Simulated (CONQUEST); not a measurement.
Si under changes of volume

One of the cells (20.165 Å³/atom); the others are scaled copies at fixed shape and fractional positions:

```
CELL_PARAMETERS angstrom
3.84928 0.00000 0.00000
0.00000 3.84928 0.00000
0.00000 0.00000 5.44370
ATOMIC_POSITIONS crystal
Si 0.00000 0.00000 0.50000
Si 0.50000 0.50000 0.00000
Si 0.00000 0.50000 0.25000
Si 0.50000 0.00000 0.75000
```

| Quantity | Value |
| --- | --- |
| Program | CONQUEST 1.3 |
| Functional | PBE |
| Potentials or basis | PseudoDojo NC PBE, DZP, grid of 36 × 36 × 60 points |
| k mesh | 7 × 7 × 5 |
| Occupations | fermi-dirac, width 0.05 eV |
| Spin | no spin polarisation |

```csv
volume (Å³/atom),energy over the lowest point (meV/atom),pressure (GPa),gap on the mesh (eV)
18.955,44.16,8.9,0.43
19.358,?,?,?
19.761,11.01,4.3,0.51
20.165,2.98,2.1,0.54
20.568,0.00,0.2,0.57
20.971,1.47,-1.4,0.60
21.375,6.80,-2.8,0.63
```

Task: What does the run at 19.358 Å³/atom give?

Result: Energy over the lowest point 24.61 meV/atom; pressure 6.5 GPa; gap on the mesh 0.47 eV.

Worked out: A Birch-Murnaghan fit of order 3 (a polynomial in V^(-2/3)) to the other rows has its minimum at 20.63 Å³/atom with B0 = V·E''(V) = 88 GPa and B' = 4.8. It gives 24.47 meV/atom at 19.358 Å³/atom, against the run's 24.61, and -dE/dV = 6.5 GPa, against 6.5. A straight line through the other rows of the gap, of slope 1.64 eV per unit of ln V, gives 0.47 eV, against the run's 0.47.

Energies are extrapolated to zero smearing.

Caveats: an odd mesh through Γ misses points on the zone boundary, where band edges often lie; the basis of atomic orbitals isn't converged, which shifts pressures, moduli and gaps; the run breaks the cell's symmetry a little (some runs).

Time and hardware: 7 timed runs behind this (PBE equation of state) took 23 to 25 s of wall time each (median 25 s), on one thread of AMD EPYC 9R14 (Zen 4). Launch command: `Conquest`. The hosts were shared with other jobs.
